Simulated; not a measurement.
**GaPNH+ (quartet): correlated methods under varied settings**

What do other methods and options give for GaPNH+ (quartet) at this geometry, and how long do they take?

Method: the settings change from run to run; program: unnamed code, Gaussian basis.

29 further runs of the same task are left out: 7 for a known fault of the program, 10 that didn't finish, 12 set aside as unsound or not needed.

## 1. The geometry

The geometry is a PBE0/def2-TZVP stationary point (not a proven minimum) of the parent state, kept for this charge and spin. No spin-orbit coupling is included. The filled d shell of Ga may be among the frozen orbitals whatever the setting's name suggests; the logs give the count.

4 atoms, charge 1, spin multiplicity 4.

Atoms are counted from 1 here; the program's logs count them from 0.

Bond lengths: Ga1–N2 1.821 Å, Ga1–H4 1.580 Å, N2–P3 1.530 Å. Angles: N2–Ga1–H4 120.1°, Ga1–N2–P3 169.0°.

Geometry (Å):

```
Ga    0.00000   -0.37992    1.05351
N    -0.00005   -0.19070   -0.75714
P     0.00001   -0.32619   -2.28088
H     0.00004    0.89681    1.98451
```

## 2. BCCD on ROHF/cc-pVDZ

in.yaml reads:

```yaml
crystal:
  periodic: [false, false, false]
  atoms:
    - {symbol: Ga, position_ang: [0.000001, -0.379916, 1.053510]}
    - {symbol: N, position_ang: [-0.000047, -0.190704, -0.757137]}
    - {symbol: P, position_ang: [0.000010, -0.326191, -2.280879]}
    - {symbol: H, position_ang: [0.000037, 0.896811, 1.984506]}
basis:
  gaussian: {orbitals: cc-pVDZ}
total_charge: 1
magnetization: {spin_polarized: false, initial_magnetization: 3}
correlation: {method: bccd, electrons: outside_noble_gas}
scf: {lower_state_search: full}
```

Started as:

```console
dft run in.yaml --threads 1 --pin off --events-out ev --progress --plain --max-ram 2393MiB
```

The log of the run:

```text
Functional definition: HF
  name "HF"
  cite "Fock, Z. Phys. 61, 126 (1930) doi:10.1007/BF01340294"
  parent pbe
  exchange = exact_x
  correlation = 0
694 factors; integrals over basis functions are off by at most 9.5e-4 eV
mean field evaluation 1: about -63078.4174 eV, gradient 5.6e1 eV
mean field evaluation 2: about -63078.4284 eV, gradient 5.6e1 eV
mean field evaluation 4: about -63087.9276 eV, gradient 1.3e1 eV
mean field evaluation 8: about -63091.3400 eV, gradient 2.6e0 eV
mean field evaluation 16: about -63091.5897 eV, gradient 9.5e-3 eV
mean field evaluation 32: about -63092.0679 eV, gradient 7.9e-2 eV
mean field evaluation 64: about -63091.5897 eV, gradient 5.4e-4 eV
mean field evaluation 96: about -63092.0680 eV, gradient 4.7e-1 eV
mean field evaluation 128: about -63092.0711 eV, gradient 3.7e-2 eV
mean field evaluation 160: about -63091.5896 eV, gradient 9.5e-2 eV
mean field evaluation 192: about -63085.1390 eV, gradient 9.7e0 eV
mean field evaluation 224: about -63039.7238 eV, gradient 9.6e1 eV
mean field evaluation 256: about -63044.2891 eV, gradient 8.8e1 eV
mean field evaluation 288: about -63017.0654 eV, gradient 1.3e2 eV
mean field evaluation 320: about -63092.0675 eV, gradient 2.0e-1 eV
mean field evaluation 352: about -63091.5897 eV, gradient 5.9e-3 eV
mean field evaluation 384: about -63092.0591 eV, gradient 3.6e-1 eV
mean field evaluation 416: about -63092.0681 eV, gradient 1.3e-1 eV
mean field evaluation 448: about -63091.5897 eV, gradient 1.5e-2 eV
mean field evaluation 480: about -63090.0263 eV, gradient 4.2e0 eV
mean field evaluation 512: about -63090.1083 eV, gradient 6.4e-2 eV
mean field evaluation 544: about -63090.2870 eV, gradient 4.4e-1 eV
mean field evaluation 576: about -63090.2732 eV, gradient 1.4e-1 eV
mean field evaluation 608: about -63090.2734 eV, gradient 1.5e-1 eV
mean field evaluation 640: about -63089.9381 eV, gradient 1.4e-2 eV
mean field evaluation 672: about -63091.9044 eV, gradient 2.4e0 eV
mean field evaluation 704: about -63089.5664 eV, gradient 4.5e0 eV
mean field evaluation 736: about -63089.4498 eV, gradient 6.5e0 eV
mean field evaluation 768: about -63089.1218 eV, gradient 7.0e-1 eV
mean field evaluation 800: about -63088.1997 eV, gradient 1.9e0 eV
mean field evaluation 832: about -63088.9679 eV, gradient 2.5e1 eV
mean field evaluation 864: about -63091.6577 eV, gradient 3.1e0 eV
mean field evaluation 896: about -63089.1268 eV, gradient 3.4e-1 eV
mean field evaluation 928: about -63088.1656 eV, gradient 2.6e-2 eV
mean field evaluation 960: about -63088.3462 eV, gradient 2.1e-3 eV
mean field evaluation 992: about -63084.1465 eV, gradient 4.1e-1 eV
mean field evaluation 1024: about -63083.6741 eV, gradient 2.7e1 eV
mean field evaluation 1056: about -63084.1050 eV, gradient 8.6e0 eV
mean field evaluation 1088: about -63084.9762 eV, gradient 2.0e-2 eV
mean field evaluation 1120: about -63085.7627 eV, gradient 3.8e-1 eV
mean field evaluation 1152: about -63082.7974 eV, gradient 4.3e0 eV
mean field evaluation 1184: about -63090.3753 eV, gradient 1.2e-1 eV
mean field evaluation 1216: about -63088.0039 eV, gradient 3.1e0 eV
mean field evaluation 1248: about -63089.9376 eV, gradient 4.6e-2 eV
mean field evaluation 1280: about -63090.2574 eV, gradient 4.4e-1 eV
mean field -63092.07113464 eV, -2318.5908488560 hartree, gradient 3.0e-6 eV, S^2 3.750000; 28 other end points of the search recorded, 0 dependent functions left out
mean field evaluation 1312: about -63090.7231 eV, gradient 6.3e-1 eV
mean field evaluation 1344: about -63092.3508 eV, gradient 7.4e-2 eV
mean field evaluation 1376: about -63092.3429 eV, gradient 8.0e-2 eV
mean field evaluation 1408: about -63092.3529 eV, gradient 3.5e-2 eV
mean field evaluation 1440: about -63087.1592 eV, gradient 8.0e0 eV
mean field evaluation 1472: about -63092.3525 eV, gradient 1.8e-1 eV
determinant -63092.07113464 eV, -2318.5908488560 hartree, with singles and doubles -63099.95815719 eV, -2318.8806915888 hartree
determinant -63091.95101966 eV, -2318.5864347121 hartree, with singles and doubles -63099.73911064 eV, -2318.8726417767 hartree
determinant -63091.58972333 eV, -2318.5731573169 hartree, with singles and doubles -63099.51277062 eV, -2318.8643239345 hartree
determinant -63091.17505105 eV, -2318.5579183917 hartree, with singles and doubles -63098.94285515 eV, -2318.8433799273 hartree
determinant -63090.37518899 eV, -2318.5285240030 hartree, with singles and doubles -63099.07590620 eV, -2318.8482694632 hartree
determinant -63090.10829535 eV, -2318.5187158427 hartree, with singles and doubles -63098.88146712 eV, -2318.8411239588 hartree
determinant -63089.94162967 eV, -2318.5125909919 hartree, with singles and doubles -63098.80349455 eV, -2318.8382585196 hartree
determinant -63089.78520495 eV, -2318.5068424894 hartree, with singles and doubles -63097.91568960 eV, -2318.8056322893 hartree
determinant -63089.12699124 eV, -2318.4826535818 hartree, with singles and doubles -63097.20523706 eV, -2318.7795236403 hartree
determinant -63092.07113464 eV, -2318.5908488560 hartree, with singles and doubles -63099.96721740 eV, -2318.8810245456 hartree
determinant -63091.95101966 eV, -2318.5864347121 hartree, with singles and doubles -63099.75786957 eV, -2318.8733311548 hartree
determinant -63091.58972333 eV, -2318.5731573169 hartree, with singles and doubles -63099.57413194 eV, -2318.8665789213 hartree
20 core orbitals not correlated, not the lowest: weight in the atoms' cores, before any rotation towards them, 0.761 or more for the frozen orbitals, at most 0.270 for the correlated occupied ones
reference -63092.07113464 eV, -2318.5908488560 hartree; 8, 5 occupied and 36, 39 virtual orbitals, 694 factors
second order -6.65789958 eV of doubles, -0.16186358 eV of singles
cycle   1  -7.88699704 eV  change    9.1e-3 eV  update   1.6e-2
cycle   2  -7.88761372 eV  change   -6.2e-4 eV  update   5.0e-3
cycle   3  -7.88588561 eV  change    1.7e-3 eV  update   2.8e-3
cycle   4  -7.88366212 eV  change    2.2e-3 eV  update   1.6e-3
cycle   5  -7.88399158 eV  change   -3.3e-4 eV  update   1.1e-3
cycle   6  -7.88365331 eV  change    3.4e-4 eV  update   6.1e-4
cycle   7  -7.88333465 eV  change    3.2e-4 eV  update   3.3e-4
cycle   8  -7.88330325 eV  change    3.1e-5 eV  update   1.6e-4
cycle   9  -7.88327452 eV  change    2.9e-5 eV  update   8.0e-5
cycle  10  -7.88324611 eV  change    2.8e-5 eV  update   3.8e-5
cycle  11  -7.88324257 eV  change    3.5e-6 eV  update   2.1e-5
cycle  12  -7.88322174 eV  change    2.1e-5 eV  update   1.2e-5
cycle  13  -7.88321666 eV  change    5.1e-6 eV  update   6.7e-6
cycle  14  -7.88321144 eV  change    5.2e-6 eV  update   4.3e-6
Total energy: -63099.95434608 eV, -2318.8805515332 hartree
```

Wall time 57 s (1 thread of Arm Neoverse V2, shared host).

From the report: correlation -7.8832 eV; largest double amplitude 0.10.

## 3. CCSD on UHF/def2-SVP

Edit in.yaml of step 2 so:

```diff
@@ -8,6 +8,6 @@
 basis:
-  gaussian: {orbitals: cc-pVDZ}
+  gaussian: {orbitals: def2-SVP}
 total_charge: 1
-magnetization: {spin_polarized: false, initial_magnetization: 3}
-correlation: {method: bccd, electrons: outside_noble_gas}
-scf: {lower_state_search: full}
+magnetization: {spin_polarized: true, initial_magnetization: 3}
+correlation: {method: ccsd, electrons: outside_noble_gas}
+accuracy: high
```

Same command.

The log of the run:

```text
Functional definition: HF
  name "HF"
  cite "Fock, Z. Phys. 61, 126 (1930) doi:10.1007/BF01340294"
  parent pbe
  exchange = exact_x
  correlation = 0
1289 factors; integrals over basis functions are off by at most 5.0e-9 eV
mean field evaluation 1: about -63068.2635 eV, gradient 4.3e1 eV
mean field evaluation 2: about -63068.3800 eV, gradient 4.3e1 eV
mean field evaluation 4: about -63079.4921 eV, gradient 5.4e0 eV
mean field evaluation 8: about -63080.6810 eV, gradient 1.0e0 eV
mean field evaluation 16: about -63081.7803 eV, gradient 1.1e-1 eV
mean field evaluation 32: about -63082.2874 eV, gradient 1.8e-3 eV
mean field evaluation 64: about -63080.7027 eV, gradient 2.6e-2 eV
mean field evaluation 96: about -63081.7877 eV, gradient 7.0e-2 eV
mean field evaluation 128: about -63082.2851 eV, gradient 6.6e-2 eV
mean field evaluation 160: about -63082.2647 eV, gradient 2.9e-1 eV
mean field evaluation 192: about -63082.2408 eV, gradient 5.4e-1 eV
mean field evaluation 224: about -63077.4906 eV, gradient 2.5e1 eV
mean field evaluation 256: about -63078.5708 eV, gradient 8.6e0 eV
mean field evaluation 288: about -63082.1461 eV, gradient 1.7e0 eV
mean field evaluation 320: about -63077.5095 eV, gradient 1.5e1 eV
mean field evaluation 352: about -63082.1993 eV, gradient 9.4e-4 eV
mean field evaluation 384: about -63080.6427 eV, gradient 8.5e-1 eV
mean field evaluation 416: about -63080.6116 eV, gradient 2.2e-1 eV
mean field evaluation 448: about -63080.6317 eV, gradient 3.4e-1 eV
mean field evaluation 480: about -63079.7807 eV, gradient 6.2e0 eV
mean field evaluation 512: about -63080.2347 eV, gradient 4.3e0 eV
mean field evaluation 544: about -63080.5227 eV, gradient 6.7e-1 eV
mean field evaluation 576: about -63080.7028 eV, gradient 1.6e-4 eV
mean field evaluation 608: about -63079.6157 eV, gradient 2.2e0 eV
mean field evaluation 640: about -63080.5273 eV, gradient 1.5e0 eV
mean field evaluation 672: about -63079.9136 eV, gradient 1.8e0 eV
mean field evaluation 704: about -63078.8112 eV, gradient 1.4e-1 eV
mean field evaluation 736: about -63078.6311 eV, gradient 2.5e1 eV
mean field evaluation 768: about -63082.1985 eV, gradient 1.1e-1 eV
mean field evaluation 800: about -63081.9593 eV, gradient 3.0e0 eV
mean field evaluation 832: about -63081.7908 eV, gradient 1.0e-1 eV
mean field evaluation 864: about -63081.3931 eV, gradient 1.2e0 eV
mean field evaluation 896: about -63079.5909 eV, gradient 3.8e-3 eV
mean field evaluation 928: about -63078.8100 eV, gradient 2.0e-1 eV
mean field evaluation 960: about -63075.8244 eV, gradient 1.0e1 eV
mean field evaluation 992: about -63075.8772 eV, gradient 9.2e-4 eV
mean field evaluation 1024: about -63074.8875 eV, gradient 5.8e0 eV
mean field evaluation 1056: about -63075.7916 eV, gradient 9.9e-3 eV
mean field evaluation 1088: about -63076.2397 eV, gradient 9.4e0 eV
mean field evaluation 1120: about -63076.2815 eV, gradient 1.7e1 eV
mean field evaluation 1152: about -63080.5907 eV, gradient 4.8e-1 eV
mean field evaluation 1184: about -63082.2874 eV, gradient 3.9e-3 eV
mean field evaluation 1216: about -63079.5893 eV, gradient 1.3e-1 eV
mean field evaluation 1248: about -63079.3683 eV, gradient 1.1e1 eV
mean field evaluation 1280: about -63081.7593 eV, gradient 4.9e-1 eV
mean field evaluation 1312: about -63079.4788 eV, gradient 1.2e1 eV
mean field evaluation 1344: about -63080.9073 eV, gradient 2.5e0 eV
mean field evaluation 1376: about -63077.3409 eV, gradient 2.1e0 eV
mean field -63082.28742798 eV, -2318.2313042682 hartree, gradient 2.1e-8 eV, S^2 3.782788; 22 other end points of the search recorded, 0 dependent functions left out
determinant -63082.28742798 eV, -2318.2313042682 hartree, with singles and doubles -63089.87322549 eV, -2318.5100771848 hartree
determinant -63082.19926217 eV, -2318.2280642342 hartree, with singles and doubles -63089.66324989 eV, -2318.5023607238 hartree
determinant -63081.79288043 eV, -2318.2131299810 hartree, with singles and doubles -63089.43913591 eV, -2318.4941246871 hartree
determinant -63081.40679984 eV, -2318.1989417809 hartree, with singles and doubles -63088.87246378 eV, -2318.4732998701 hartree
determinant -63080.76599841 eV, -2318.1753927625 hartree, with singles and doubles -63088.95116127 eV, -2318.4761919496 hartree
determinant -63080.70277306 eV, -2318.1730692740 hartree, with singles and doubles -63089.15670383 eV, -2318.4837454995 hartree
determinant -63080.13665912 eV, -2318.1522649704 hartree, with singles and doubles -63088.44809709 eV, -2318.4577046822 hartree
determinant -63080.07069985 eV, -2318.1498410120 hartree, with singles and doubles -63087.86175486 eV, -2318.4361570025 hartree
determinant -63079.59093424 eV, -2318.1322099510 hartree, with singles and doubles -63087.15131025 eV, -2318.4100486447 hartree
determinant -63078.81522005 eV, -2318.1037029801 hartree, with singles and doubles -63086.38845686 eV, -2318.3820142998 hartree
determinant -63082.28742798 eV, -2318.2313042682 hartree, with singles and doubles -63089.88154770 eV, -2318.5103830205 hartree
determinant -63082.19926217 eV, -2318.2280642342 hartree, with singles and doubles -63089.68147790 eV, -2318.5030305910 hartree
determinant -63081.79288043 eV, -2318.2131299810 hartree, with singles and doubles -63089.48980381 eV, -2318.4959866979 hartree
20 core orbitals not correlated, not the lowest: weight in the atoms' cores, before any rotation towards them, 0.843 or more for the frozen orbitals, at most 0.203 for the correlated occupied ones
reference -63082.28742798 eV, -2318.2313042682 hartree; 8, 5 occupied and 41, 44 virtual orbitals, 1289 factors
second order -6.50314868 eV of doubles, -0.00000000 eV of singles
cycle   1  -7.59411344 eV  change    6.3e-6 eV  update   3.5e-6
cycle   2  -7.59411053 eV  change    2.9e-6 eV  update   2.2e-6
cycle   3  -7.59410945 eV  change    1.1e-6 eV  update   9.8e-7
cycle   4  -7.59410978 eV  change   -3.3e-7 eV  update   4.4e-7
cycle   5  -7.59410985 eV  change   -6.5e-8 eV  update   2.3e-7
cycle   6  -7.59410974 eV  change    1.1e-7 eV  update   1.6e-7
cycle   7  -7.59410973 eV  change    1.0e-8 eV  update   1.1e-7
cycle   8  -7.59410972 eV  change    7.1e-9 eV  update   8.3e-8
cycle   9  -7.59410974 eV  change   -1.6e-8 eV  update   6.6e-8
cycle  10  -7.59410975 eV  change   -1.2e-8 eV  update   5.8e-8
cycle  11  -7.59410975 eV  change   -2.0e-9 eV  update   5.3e-8
cycle  12  -7.59410960 eV  change    1.5e-7 eV  update   9.5e-8
cycle  13  -7.59410960 eV  change    2.9e-9 eV  update   5.4e-8
cycle  14  -7.59410960 eV  change  -2.6e-10 eV  update   4.3e-8
cycle  15  -7.59410962 eV  change   -1.8e-8 eV  update   3.9e-8
cycle  16  -7.59410963 eV  change   -1.7e-8 eV  update   3.2e-8
cycle  17  -7.59410964 eV  change  -8.6e-10 eV  update   2.4e-8
cycle  18  -7.59410963 eV  change    4.8e-9 eV  update   1.9e-8
cycle  19  -7.59410962 eV  change    6.5e-9 eV  update   1.7e-8
cycle  20  -7.59410962 eV  change    6.6e-9 eV  update   1.4e-8
cycle  21  -7.59410961 eV  change    7.1e-9 eV  update   1.2e-8
cycle  22  -7.59410961 eV  change    4.3e-9 eV  update   8.3e-9
cycle  23  -7.59410961 eV  change  -8.8e-10 eV  update   5.6e-9
cycle  24  -7.59410961 eV  change   -2.7e-9 eV  update   3.9e-9
cycle  25  -7.59410961 eV  change   -4.1e-9 eV  update   2.5e-9
cycle  26  -7.59410962 eV  change   -1.8e-9 eV  update   1.4e-9
cycle  27  -7.59410962 eV  change  -3.9e-10 eV  update  7.7e-10
Total energy: -63089.88153760 eV, -2318.5103826491 hartree
```

Wall time 99 s (1 thread of Arm Neoverse V2, shared host); peak memory 0.3 GiB.

From the report: ⟨S²⟩ of the determinant 3.783 (pure quartet: 3.75); correlation -7.5941 eV; T1 0.028; largest double amplitude 0.10.

## 4. BCCD/def2-SVP

Edit in.yaml of step 3 so:

```diff
@@ -10,4 +10,4 @@
 total_charge: 1
-magnetization: {spin_polarized: true, initial_magnetization: 3}
-correlation: {method: ccsd, electrons: outside_noble_gas}
-accuracy: high
+magnetization: {spin_polarized: false, initial_magnetization: 3}
+hamiltonian: {xc: {name: PBE0}}
+correlation: {method: bccd, electrons: outside_noble_gas}
```

Launched as before.

The log of the run:

```text
Functional definition: PBE0
  name "PBE0"
  cite "Adamo & Barone, J. Chem. Phys. 110, 6158 (1999) doi:10.1063/1.478522"
  cite "Perdew, Burke & Ernzerhof, Phys. Rev. Lett. 77, 3865 (1996) doi:10.1103/PhysRevLett.77.3865"
  parent pbe
  parameter a = 0.25
  parameter kappa = 0.804
  parameter beta = 0.06672455060314922
  exchange = (1 - a)*pbe_x(kappa = kappa, mu = beta*pi^2/3) + a*exact_x
  correlation = pbe_c(beta = beta)
671 factors; integrals over basis functions are off by at most 1.2e-3 eV
mean field evaluation 1: about -63107.5854 eV, gradient 9.5e1 eV
mean field evaluation 2: about -63107.6469 eV, gradient 9.5e1 eV
mean field evaluation 4: about -63119.8203 eV, gradient 4.6e1 eV
mean field evaluation 8: about -63136.4351 eV, gradient 8.9e0 eV
mean field evaluation 16: about -63136.9175 eV, gradient 1.4e-1 eV
mean field evaluation 32: about -63137.0004 eV, gradient 1.2e0 eV
mean field evaluation 64: about -63137.1254 eV, gradient 2.5e-1 eV
mean field evaluation 96: about -63105.9568 eV, gradient 2.4e1 eV
mean field -63137.13064149 eV, -2320.2467551904 hartree, gradient 7.9e-8 eV, S^2 3.750000; 6 other end points of the search recorded, 0 dependent functions left out
mean field evaluation 128: about -63081.2973 eV, gradient 2.6e0 eV
mean field evaluation 160: about -63081.9687 eV, gradient 2.0e0 eV
mean field evaluation 192: about -63082.2768 eV, gradient 8.4e-2 eV
mean field evaluation 224: about -63081.7487 eV, gradient 1.6e0 eV
mean field evaluation 256: about -63076.7791 eV, gradient 2.7e0 eV
mean field evaluation 288: about -63082.2870 eV, gradient 1.9e-2 eV
20 core orbitals not correlated: weight in the atoms' cores, before any rotation towards them, 0.620 or more for the frozen orbitals, at most 0.385 for the correlated occupied ones
reference -63081.23272377 eV, -2318.1925446031 hartree; 8, 5 occupied and 41, 44 virtual orbitals, 671 factors
second order -7.17877792 eV of doubles, -0.45527242 eV of singles
cycle   1  -8.02097815 eV  change   -3.8e-1 eV  update   8.5e-2
cycle   2  -8.26211368 eV  change   -2.4e-1 eV  update   4.0e-2
cycle   3  -8.37448149 eV  change   -1.1e-1 eV  update   2.2e-2
cycle   4  -8.38517461 eV  change   -1.1e-2 eV  update   1.5e-2
cycle   5  -8.39558400 eV  change   -1.0e-2 eV  update   1.0e-2
cycle   6  -8.39657283 eV  change   -9.9e-4 eV  update   5.2e-3
cycle   7  -8.40011230 eV  change   -3.5e-3 eV  update   2.3e-3
cycle   8  -8.40016847 eV  change   -5.6e-5 eV  update   9.8e-4
cycle   9  -8.40047014 eV  change   -3.0e-4 eV  update   4.2e-4
cycle  10  -8.40048472 eV  change   -1.5e-5 eV  update   1.9e-4
cycle  11  -8.40049140 eV  change   -6.7e-6 eV  update   1.1e-4
cycle  12  -8.40049368 eV  change   -2.3e-6 eV  update   5.3e-5
cycle  13  -8.40051424 eV  change   -2.1e-5 eV  update   2.2e-5
cycle  14  -8.40051145 eV  change    2.8e-6 eV  update   1.2e-5
WARN: the results are in doubt because among natural orbitals full CI differs from the method by -0.086 eV
Total energy: -63089.63323522 eV, -2318.5012577050 hartree
In doubt: among natural orbitals full CI differs from the method by -0.086 eV
```

Run time: 31 s. Hardware: 1 thread of Arm Neoverse V2, shared host.

From the report: correlation -8.4005 eV; largest double amplitude 0.09. Mind the lines of doubt at the end of the log.

## 5. The runs in one table

 † marks a result that the program doubts.

```csv
level,correlated,functions,energy (eV),time
BCCD on ROHF/cc-pVDZ,outside noble gas,64,-63099.9543,57 s
CCSD on UHF/def2-SVP,outside noble gas,69,-63089.8815,99 s
BCCD/def2-SVP (on PBE0 orbitals) †,outside noble gas,69,-63089.6332,31 s
```

## 6. Summary of results

```
quantity                                     value
    runs                                         3
quickest  BCCD/def2-SVP (on PBE0 orbitals) †, 31 s
 slowest                CCSD on UHF/def2-SVP, 99 s
```

Total energies in different bases, with other cores or another treatment of relativity can't be set against each other. CCSD on UHF/def2-SVP took 3 times as long as BCCD/def2-SVP (on PBE0 orbitals) †; the jobs differ in more than the method.
